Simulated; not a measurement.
# GaSb: interstitial Cu

What does interstitial Cu do to the electrons of GaSb? The defect is relaxed in a supercell and its densities are compared with the perfect crystal's.

The COD entry's cell or inner coordinates are ideal or old and differ from later refinements, so a difference from it is no clean test against experiment.

Method: DFT PBE, scalar-relativistic, plane waves, PAW.

### Step 1. The starting structure

It takes space group F-43m (No. 216, cubic). Conventional cell: a = 6.118 Å, b = 6.118 Å, c = 6.118 Å, α = 90.00°, β = 90.00°, γ = 90.00°. Ga (site symmetry -43m) is surrounded by 4 Sb at 2.65 Å. Sb (site symmetry -43m) is surrounded by 4 Ga at 2.65 Å.

Coordinates:

```cif
data_structure
_symmetry_space_group_name_H-M 'P 1'
_symmetry_Int_Tables_number 1
_cell_length_a 12.9782
_cell_length_b 12.9782
_cell_length_c 12.9782
_cell_angle_alpha 60.000
_cell_angle_beta 60.000
_cell_angle_gamma 60.000
_cell_volume 1545.72
loop_
_atom_site_label
_atom_site_type_symbol
_atom_site_fract_x
_atom_site_fract_y
_atom_site_fract_z
_atom_site_occupancy
Ga1 Ga 0.00000 0.00000 0.00000 1
Ga2 Ga 0.00000 0.00000 0.33333 1
Ga3 Ga 0.00000 0.00000 0.66667 1
Ga4 Ga 0.00000 0.33333 0.00000 1
Ga5 Ga 0.00000 0.33333 0.33333 1
Ga6 Ga 0.00000 0.33333 0.66667 1
Ga7 Ga 0.00000 0.66667 0.00000 1
Ga8 Ga 0.00000 0.66667 0.33333 1
Ga9 Ga 0.00000 0.66667 0.66667 1
Ga10 Ga 0.33333 0.00000 0.00000 1
Ga11 Ga 0.33333 0.00000 0.33333 1
Ga12 Ga 0.33333 0.00000 0.66667 1
Ga13 Ga 0.33333 0.33333 0.00000 1
Ga14 Ga 0.33333 0.33333 0.33333 1
Ga15 Ga 0.33333 0.33333 0.66667 1
Ga16 Ga 0.33333 0.66667 0.00000 1
Ga17 Ga 0.33333 0.66667 0.33333 1
Ga18 Ga 0.33333 0.66667 0.66667 1
Ga19 Ga 0.66667 0.00000 0.00000 1
Ga20 Ga 0.66667 0.00000 0.33333 1
Ga21 Ga 0.66667 0.00000 0.66667 1
Ga22 Ga 0.66667 0.33333 0.00000 1
Ga23 Ga 0.66667 0.33333 0.33333 1
Ga24 Ga 0.66667 0.33333 0.66667 1
Ga25 Ga 0.66667 0.66667 0.00000 1
Ga26 Ga 0.66667 0.66667 0.33333 1
Ga27 Ga 0.66667 0.66667 0.66667 1
Sb1 Sb 0.08333 0.08333 0.08333 1
Sb2 Sb 0.08333 0.08333 0.41667 1
Sb3 Sb 0.08333 0.08333 0.75000 1
Sb4 Sb 0.08333 0.41667 0.08333 1
Sb5 Sb 0.08333 0.41667 0.41667 1
Sb6 Sb 0.08333 0.41667 0.75000 1
Sb7 Sb 0.08333 0.75000 0.08333 1
Sb8 Sb 0.08333 0.75000 0.41667 1
Sb9 Sb 0.08333 0.75000 0.75000 1
Sb10 Sb 0.41667 0.08333 0.08333 1
Sb11 Sb 0.41667 0.08333 0.41667 1
Sb12 Sb 0.41667 0.08333 0.75000 1
Sb13 Sb 0.41667 0.41667 0.08333 1
Sb14 Sb 0.41667 0.41667 0.41667 1
Sb15 Sb 0.41667 0.41667 0.75000 1
Sb16 Sb 0.41667 0.75000 0.08333 1
Sb17 Sb 0.41667 0.75000 0.41667 1
Sb18 Sb 0.41667 0.75000 0.75000 1
Sb19 Sb 0.75000 0.08333 0.08333 1
Sb20 Sb 0.75000 0.08333 0.41667 1
Sb21 Sb 0.75000 0.08333 0.75000 1
Sb22 Sb 0.75000 0.41667 0.08333 1
Sb23 Sb 0.75000 0.41667 0.41667 1
Sb24 Sb 0.75000 0.41667 0.75000 1
Sb25 Sb 0.75000 0.75000 0.08333 1
Sb26 Sb 0.75000 0.75000 0.41667 1
Sb27 Sb 0.75000 0.75000 0.75000 1
```

The runs take a perfect supercell of 54 atoms; the defect goes to fractional position (0.583, 0.500, 0.083).

### Step 2. The perfect supercell

The input, input.yaml:

```yaml
crystal:
  lattice:
    - [0.0, 9.177, 9.177]
    - [9.177, 0.0, 9.177]
    - [9.177, 9.177, 0.0]
  atoms:
    - { symbol: Ga, position: [0.0, 0.0, 0.0] }
    - { symbol: Ga, position: [0.0, 0.0, 0.333333] }
    - { symbol: Ga, position: [0.0, 0.0, 0.666667] }
    - { symbol: Ga, position: [0.0, 0.333333, 0.0] }
    - { symbol: Ga, position: [0.0, 0.333333, 0.333333] }
    - { symbol: Ga, position: [0.0, 0.333333, 0.666667] }
    - { symbol: Ga, position: [0.0, 0.666667, 0.0] }
    - { symbol: Ga, position: [0.0, 0.666667, 0.333333] }
    - { symbol: Ga, position: [0.0, 0.666667, 0.666667] }
    - { symbol: Ga, position: [0.333333, 0.0, 0.0] }
    - { symbol: Ga, position: [0.333333, 0.0, 0.333333] }
    - { symbol: Ga, position: [0.333333, 0.0, 0.666667] }
    - { symbol: Ga, position: [0.333333, 0.333333, 0.0] }
    - { symbol: Ga, position: [0.333333, 0.333333, 0.333333] }
    - { symbol: Ga, position: [0.333333, 0.333333, 0.666667] }
    - { symbol: Ga, position: [0.333333, 0.666667, 0.0] }
    - { symbol: Ga, position: [0.333333, 0.666667, 0.333333] }
    - { symbol: Ga, position: [0.333333, 0.666667, 0.666667] }
    - { symbol: Ga, position: [0.666667, 0.0, 0.0] }
    - { symbol: Ga, position: [0.666667, 0.0, 0.333333] }
    - { symbol: Ga, position: [0.666667, 0.0, 0.666667] }
    - { symbol: Ga, position: [0.666667, 0.333333, 0.0] }
    - { symbol: Ga, position: [0.666667, 0.333333, 0.333333] }
    - { symbol: Ga, position: [0.666667, 0.333333, 0.666667] }
    - { symbol: Ga, position: [0.666667, 0.666667, 0.0] }
    - { symbol: Ga, position: [0.666667, 0.666667, 0.333333] }
    - { symbol: Ga, position: [0.666667, 0.666667, 0.666667] }
    - { symbol: Sb, position: [0.083333, 0.083333, 0.083333] }
    - { symbol: Sb, position: [0.083333, 0.083333, 0.416667] }
    - { symbol: Sb, position: [0.083333, 0.083333, 0.75] }
    - { symbol: Sb, position: [0.083333, 0.416667, 0.083333] }
    - { symbol: Sb, position: [0.083333, 0.416667, 0.416667] }
    - { symbol: Sb, position: [0.083333, 0.416667, 0.75] }
    - { symbol: Sb, position: [0.083333, 0.75, 0.083333] }
    - { symbol: Sb, position: [0.083333, 0.75, 0.416667] }
    - { symbol: Sb, position: [0.083333, 0.75, 0.75] }
    - { symbol: Sb, position: [0.416667, 0.083333, 0.083333] }
    - { symbol: Sb, position: [0.416667, 0.083333, 0.416667] }
    - { symbol: Sb, position: [0.416667, 0.083333, 0.75] }
    - { symbol: Sb, position: [0.416667, 0.416667, 0.083333] }
    - { symbol: Sb, position: [0.416667, 0.416667, 0.416667] }
    - { symbol: Sb, position: [0.416667, 0.416667, 0.75] }
    - { symbol: Sb, position: [0.416667, 0.75, 0.083333] }
    - { symbol: Sb, position: [0.416667, 0.75, 0.416667] }
    - { symbol: Sb, position: [0.416667, 0.75, 0.75] }
    - { symbol: Sb, position: [0.75, 0.083333, 0.083333] }
    - { symbol: Sb, position: [0.75, 0.083333, 0.416667] }
    - { symbol: Sb, position: [0.75, 0.083333, 0.75] }
    - { symbol: Sb, position: [0.75, 0.416667, 0.083333] }
    - { symbol: Sb, position: [0.75, 0.416667, 0.416667] }
    - { symbol: Sb, position: [0.75, 0.416667, 0.75] }
    - { symbol: Sb, position: [0.75, 0.75, 0.083333] }
    - { symbol: Sb, position: [0.75, 0.75, 0.416667] }
    - { symbol: Sb, position: [0.75, 0.75, 0.75] }
basis:
  ecutwfc: 420
  fft_grid_basis: typed
kpoints:
  mp_grid: { grid: [1, 1, 1] }
hamiltonian:
  xc: pbe
  pseudopotentials: { kind: paw }
scf:
  occupations: { method: gaussian, width: 0.05 }
output:
  forces: true
  stress: false
  eigenvalues: true
  bader: false
  write_density: true
  volumetric_format: npy
```

Run with:

```console
$ dft run input.yaml --threads 8 --pin off --max-ram 16384MiB --backend cpu --events-out ev --progress --plain --runs-dir out
```

Output (excerpt; [...] marks lines left out):

```text
Warning: the atoms were moved onto the symmetric positions of the space group found under crystal.symmetry.tolerance 1.0e-5 (fractional; no operation is sought that the atoms, as they stand in a round, miss by more than twice it, and no atom is moved by as much as it), and the run uses [...]
Warning: RAYON_NUM_THREADS=8 ignored (pool sized by the plan → 8); use --threads N
[...]
Pseudopotentials: kind: paw
Pseudopotential: Ga, paw, valence charge 13, recommended cutoff 420 eV (normal), Ga.paw
Pseudopotential: Sb, paw, valence charge 15, recommended cutoff 420 eV (normal), Sb.paw
Functional definition: PBE
[...]
Crystal: 54 atoms, lattice volume = 1545.725 Å³
Basis set: ecut = 420 eV, 30395 PW (Γ), exchange–correlation on 180×180×180 points (8 copies of the dense FFT grid, shifted against one another)
[...]
SCF iter   8: F=-277214.916381 eV  HF=-277214.916381 eV  |F-HF|=1.16e-9  |Δ(HF+E_count)|=   6.93e-7  Δρ=9.63e-7  dr2=1.48e-8  ethr=1.32e-11  ⟨swp⟩=10.0  Hψ=1830  notcnv=0
[...]
SCF converged after 8 iterations
Free energy (F): -277214.916381 eV
[...]
E sigma→0 (E₀):  -277214.873823 eV
Entropy (-TS):   -0.085116 eV (-1.576 meV/atom)
Fermi energy:    7.832210 eV
[...]
--- Forces (eV/Å), atoms counted from 1 ---
  atom   1  Ga    -0.00000000    -0.00000000    -0.00000000
  atom   2  Ga    -0.00000000    -0.00000000    -0.00000000
  atom   3  Ga    -0.00000000    -0.00000000    -0.00000000
  atom   4  Ga    -0.00000000    -0.00000000    -0.00000000
  atom   5  Ga    -0.00000000    -0.00000000    -0.00000000
  atom   6  Ga    -0.00000000    -0.00000000    -0.00000000
  atom   7  Ga    -0.00000000    -0.00000000    -0.00000000
  atom   8  Ga    -0.00000000    -0.00000000    -0.00000000
[...]
--- Band table (eV) ---
[...]
```

Run time: 9.4 s. Hardware: 8 threads of Arm Neoverse V2, shared host; peak memory 2.2 GiB.

### Step 3. Relaxing the defect cell


input.yaml: that of step 2 with these lines changed.

```diff
@@ -27,6 +27,6 @@
     - { symbol: Ga, position: [0.666667, 0.0, 0.666667] }
-    - { symbol: Ga, position: [0.666667, 0.333333, 0.0] }
+    - { symbol: Ga, position: [0.668865591, 0.3309670211, -0.0002033587], spin: 0.5 }
     - { symbol: Ga, position: [0.666667, 0.333333, 0.333333] }
     - { symbol: Ga, position: [0.666667, 0.333333, 0.666667] }
-    - { symbol: Ga, position: [0.666667, 0.666667, 0.0] }
+    - { symbol: Ga, position: [0.6648973374, 0.6678720103, 0.0039801355], spin: 0.5 }
     - { symbol: Ga, position: [0.666667, 0.666667, 0.333333] }
@@ -45,6 +45,6 @@
     - { symbol: Sb, position: [0.416667, 0.083333, 0.75] }
-    - { symbol: Sb, position: [0.416667, 0.416667, 0.083333] }
+    - { symbol: Sb, position: [0.419052998, 0.4158507116, 0.0819318387] }
     - { symbol: Sb, position: [0.416667, 0.416667, 0.416667] }
     - { symbol: Sb, position: [0.416667, 0.416667, 0.75] }
-    - { symbol: Sb, position: [0.416667, 0.75, 0.083333] }
+    - { symbol: Sb, position: [0.4135408281, 0.7551654865, 0.083633359] }
     - { symbol: Sb, position: [0.416667, 0.75, 0.416667] }
@@ -54,3 +54,3 @@
     - { symbol: Sb, position: [0.75, 0.083333, 0.75] }
-    - { symbol: Sb, position: [0.75, 0.416667, 0.083333] }
+    - { symbol: Sb, position: [0.7491756626, 0.4171452467, 0.0840351687], spin: 0.5 }
     - { symbol: Sb, position: [0.75, 0.416667, 0.416667] }
@@ -60,2 +60,5 @@
     - { symbol: Sb, position: [0.75, 0.75, 0.75] }
+    - { symbol: Cu, position: [0.5852508366, 0.4971248867, 0.0858110555], spin: 0.5 }
+magnetization:
+  spin_polarized: true
 basis:
@@ -73,5 +76,10 @@
   stress: false
-  eigenvalues: true
+  eigenvalues: false
   bader: false
-  write_density: true
+  write_density: false
   volumetric_format: npy
+  populations: true
+relax:
+  adjacent_minimum: "off"
+  max_steps: 30
+  f_tol: 0.05
```

Run with:

```console
$ dft run input.yaml --threads 8 --pin off --max-ram 16384MiB --backend cpu --events-out ev --progress --plain --runs-dir out
```

Output:

```text
settings of this run that can trade accuracy for cost: output.eigenvalues: false. Do not mix this run's numbers with those of runs without the same settings; the input reference describes each key
Warning: RAYON_NUM_THREADS=8 ignored (pool sized by the plan → 8); use --threads N
Engine: dft, aarch64-unknown-linux-gnu
Pseudopotentials: kind: paw
Pseudopotential: Ga, paw, valence charge 13, recommended cutoff 420 eV (normal), Ga.paw
Pseudopotential: Sb, paw, valence charge 15, recommended cutoff 420 eV (normal), Sb.paw
Pseudopotential: Cu, paw, valence charge 19, recommended cutoff 420 eV (normal), Cu.paw
Functional definition: PBE
  parameter kappa = 0.804
  parameter beta = 0.06672455060314922
  exchange = pbe_x(kappa = kappa, mu = beta*pi^2/3)
  correlation = pbe_c(beta = beta)
Crystal: 55 atoms, lattice volume = 1545.725 Å³
Basis set: ecut = 420 eV, 30395 PW (Γ), exchange–correlation on 180×180×180 points (8 copies of the dense FFT grid, shifted against one another)
Bands: 467, of which v1, the nominal top of the filled ones, is band 388 counted from 1 (387 counted from 0)
Symmetry: 1 space group operations
Space group: P1 (ITA 1), of the structure as read, at distance tolerance 1.2e-4 Å
Magnetic group: BNS 1.1 (UNI 1), of the structure as read, at distance tolerance 1.2e-4 Å
k-points: 1
Non-local potential: Ga, projectors of the file, l = 0: 2, l = 1: 2, l = 2: 3, l = 3: 1
Non-local potential: Sb, projectors of the file, l = 0: 2, l = 1: 2, l = 2: 2, l = 3: 2
Non-local potential: Cu, projectors of the file, l = 0: 3, l = 1: 2, l = 2: 3, l = 3: 1
PAW form: soft (Blöchl's): semilocal exchange-correlation on the pseudo side does not see the compensation charge
PAW one-centre angular grid: Ga, 590 points (default); XC on 64 Gauss nodes
PAW one-centre angular grid: Sb, 590 points (default); XC on 64 Gauss nodes
PAW one-centre angular grid: Cu, 590 points (default); XC on 64 Gauss nodes
Initial density: superposition of atomic densities (chi_scale 0.1, normalization cell)
Starting moments: Σ|m| = 2 μB on 4 of 55 sites
Initial wavefunctions: pseudopotential atomic-orbital guess
Functional: x = pbe(κ = 0.804, μ = 0.2195149727645171), c = pbe(β = 0.06672455060314922)
iter 1 solved again at ethr=2.87e-3 eV; its pass at ethr=3.10e-3 eV (dr2=2.23e1 eV) is discarded
SCF iter   1: F=—  HF=-283836.950149 eV  |F-HF|=—  |Δ(HF+E_count)|=         —  Δρ=2.42e-2 (↑2.42e-2 ↓1.94e-2)  dr2=2.23e1  dr2_m=1.49e0  M=0.533 μB ∫|m|=0.621 μB  β_m=0.30  ethr=2.87e-3  ⟨swp⟩=2.0  Hψ=4408  notcnv=0
preconditioner: auto → Resta (q_TF=auto, 2.432 Å⁻¹)  ε∞=3.5  [insulator: Δε(μ)=0.141 eV  Ē_g=13.406 eV  σ=0.050 eV  W_gap=0.53  n_scr=338 (ndim 8)  ℏωp=21.1 eV  f_vac=0.008  D(μ)=32.21/eV (n_scr^D=180)  ε∞_Penn≈3.5]
spin=Collinear: Resta preconditioning applied to the charge; magnetization (m = ρ↑ − ρ↓) channel mixes plain (no charge-response kernel on spin).
SCF iter   2: F=—  HF=-283835.375157 eV  |F-HF|=—  |Δ(HF+E_count)|=    1.57e0  Δρ=1.61e-2 (↑1.29e-2 ↓1.61e-2)  dr2=9.42e0  dr2_m=8.80e-1  M=0.578 μB ∫|m|=0.603 μB  β_m=0.30  ethr=2.87e-3  ⟨swp⟩=4.0  Hψ=2535  notcnv=0  defer=6
preconditioner: auto → Kerker (q_TF=auto, 2.432 Å⁻¹)  [metal: Δε(μ)=0.020 eV  Ē_g=13.599 eV  σ=0.050 eV  W_gap=0.22  n_scr=338 (ndim 8)  ℏωp=21.1 eV  f_vac=0.015  D(μ)=82.08/eV (n_scr^D=748)]
spin=Collinear: Kerker preconditioning applied to the charge; magnetization (m = ρ↑ − ρ↓) channel mixes plain (no charge-response kernel on spin).
SCF iter   3: F=—  HF=-283834.735518 eV  |F-HF|=—  |Δ(HF+E_count)|=   6.40e-1  Δρ=1.09e-2 (↑1.09e-2 ↓1.06e-2)  dr2=5.61e0  dr2_m=4.33e-1  M=0.630 μB ∫|m|=0.656 μB  β_m=0.30  ethr=1.22e-3  ⟨swp⟩=2.0  Hψ=1874  notcnv=0  defer=123
SCF iter   4: F=—  HF=-283834.348126 eV  |F-HF|=—  |Δ(HF+E_count)|=   3.87e-1  Δρ=4.99e-3 (↑4.66e-3 ↓4.99e-3)  dr2=2.24e0  dr2_m=2.28e-1  M=0.370 μB ∫|m|=0.391 μB  β_m=0.30  ethr=7.23e-4  ⟨swp⟩=2.0  Hψ=1860  notcnv=0  defer=142
[... 142 lines left out ...]
    - { symbol: Sb, position: [0.0828672834280423, 0.08130368652201349, 0.42140109581834884] }
    - { symbol: Sb, position: [0.08113939484544379, 0.08040105908212451, 0.7569349851679216] }
    - { symbol: Sb, position: [0.08676227139357934, 0.4143772544608763, 0.08105662449130491] }
    - { symbol: Sb, position: [0.0804399890899129, 0.4138019766860195, 0.4215061385081717] }
    - { symbol: Sb, position: [0.09574744172768973, 0.4185500649526965, 0.7340207153968015] }
    - { symbol: Sb, position: [0.07832115275211055, 0.7475215497533629, 0.09346585698369009] }
    - { symbol: Sb, position: [0.08043840221417825, 0.7510874918252486, 0.4216338079101142] }
    - { symbol: Sb, position: [0.08113764317334132, 0.7484739493409904, 0.756842616785826] }
    - { symbol: Sb, position: [0.4149705579506259, 0.08547994983244245, 0.0809731568234906] }
    - { symbol: Sb, position: [0.4152155518463084, 0.07767757336012188, 0.42218973438478496] }
    - { symbol: Sb, position: [0.41932594818132035, 0.09535817509115257, 0.733295361535514] }
    - { symbol: Sb, position: [0.4111955369229844, 0.41117087713068756, 0.07966755690601623] }
    - { symbol: Sb, position: [0.45066415649449676, 0.4471324992374549, 0.32175764328973033] }
    - { symbol: Sb, position: [0.41930596046572166, 0.4188110162944165, 0.73321671359633] }
    - { symbol: Sb, position: [0.4114998700497774, 0.7647431979822288, 0.07970985456243351] }
    - { symbol: Sb, position: [0.41518738620296275, 0.751755732022658, 0.4221987425993605] }
    - { symbol: Sb, position: [0.4135461721563386, 0.7468901250688876, 0.759410833311129] }
    - { symbol: Sb, position: [0.7470710158258487, 0.07971061782967842, 0.09292460665713409] }
    - { symbol: Sb, position: [0.7536983639805401, 0.07742179583169895, 0.42213489467191057] }
    - { symbol: Sb, position: [0.7486965478086611, 0.08079690162514591, 0.7565942720702106] }
    - { symbol: Sb, position: [0.7674300796751014, 0.40942944898939204, 0.08074546543983674] }
    - { symbol: Sb, position: [0.7537928844470883, 0.4137378036292854, 0.42207201507460457] }
    - { symbol: Sb, position: [0.7485076683582403, 0.41242836798836957, 0.7587551943896224] }
    - { symbol: Sb, position: [0.7470630882486047, 0.7472920875387024, 0.09311244815362163] }
    - { symbol: Sb, position: [0.7467160381659356, 0.7457473724509222, 0.42890624757316376] }
    - { symbol: Sb, position: [0.7484900676456283, 0.7470974665780556, 0.7589772203985505] }
    - { symbol: Cu, position: [0.5305474172412087, 0.5285756484201402, 0.07899239183568152] }
--- Löwdin populations: 55 sites ---
  site symbol       q [e]    m [muB]
     0     Ga     13.2551    -0.0000
     1     Ga     13.2472    -0.0000
     2     Ga     13.2531    -0.0000
     3     Ga     13.2802    -0.0000
     4     Ga     13.2473    -0.0000
     5     Ga     13.2595    -0.0000
     6     Ga     13.2551    -0.0000
     7     Ga     13.2610    -0.0000
     8     Ga     13.2596    -0.0000
     9     Ga     13.2786    -0.0000
    10     Ga     13.2469    -0.0000
    11     Ga     13.2590    -0.0000
    12     Ga     13.2785    -0.0000
    13     Ga     13.2588    -0.0000
    14     Ga     13.2288    -0.0000
    15     Ga     13.3267    -0.0000
    16     Ga     13.2588    -0.0000
    17     Ga     13.2592    -0.0000
    18     Ga     13.2556    -0.0000
    19     Ga     13.2608    -0.0000
    20     Ga     13.2595    -0.0000
    21     Ga     13.3309    -0.0000
    22     Ga     13.2592    -0.0000
    23     Ga     13.2596    -0.0000
    24     Ga     13.3308    -0.0000
    25     Ga     13.2608    -0.0000
    26     Ga     13.2661    -0.0000
    27     Sb     14.6989    -0.0000
    28     Sb     14.7063    -0.0000
    29     Sb     14.7035    -0.0000
    30     Sb     14.6988    -0.0000
    31     Sb     14.6994    -0.0000
    32     Sb     14.6916    -0.0000
    33     Sb     14.6870    -0.0000
    34     Sb     14.6990    -0.0000
    35     Sb     14.7034    -0.0000
    36     Sb     14.6993    -0.0000
    37     Sb     14.7005    -0.0000
    38     Sb     14.6925    -0.0000
    39     Sb     14.7645    -0.0000
    40     Sb     14.8529    -0.0000
    41     Sb     14.6924    -0.0000
    42     Sb     14.7645    -0.0000
    43     Sb     14.7003    -0.0000
    44     Sb     14.6949    -0.0000
    45     Sb     14.6861    -0.0000
    46     Sb     14.6988    -0.0000
    47     Sb     14.7026    -0.0000
    48     Sb     14.7601    -0.0000
    49     Sb     14.6989    -0.0000
    50     Sb     14.6950    -0.0000
    51     Sb     14.6864    -0.0000
    52     Sb     14.6913    -0.0000
    53     Sb     14.6951    -0.0000
    54     Cu     18.4066    -0.0000
  spilling = 0.001591 (of n_electrons = 775.000000)
settings of this run that can trade accuracy for cost: output.eigenvalues: false. Do not mix this run's numbers with those of runs without the same settings; the input reference describes each key
```

It took 4.3 min on 8 threads of Arm Neoverse V2, shared host; peak memory 4 GiB.

```
step  energy from step 1 (eV)  largest force component (eV/Å)
   1                    0.000                          15.708
   2                   -3.625                           2.795
   3                   -4.173                           1.212
   4                   -4.384                           0.445
   5                   -4.503                           0.227
   6                   -4.529                           0.170
   7                   -4.543                           0.300
   8                   -4.582                           0.174
   9                   -4.634                           0.106
  10                   -4.659                           0.108
  11                   -4.669                           0.088
  12                   -4.680                           0.046
  13                   -4.680                           0.046
```

(Part 1 of 3 ends here.)
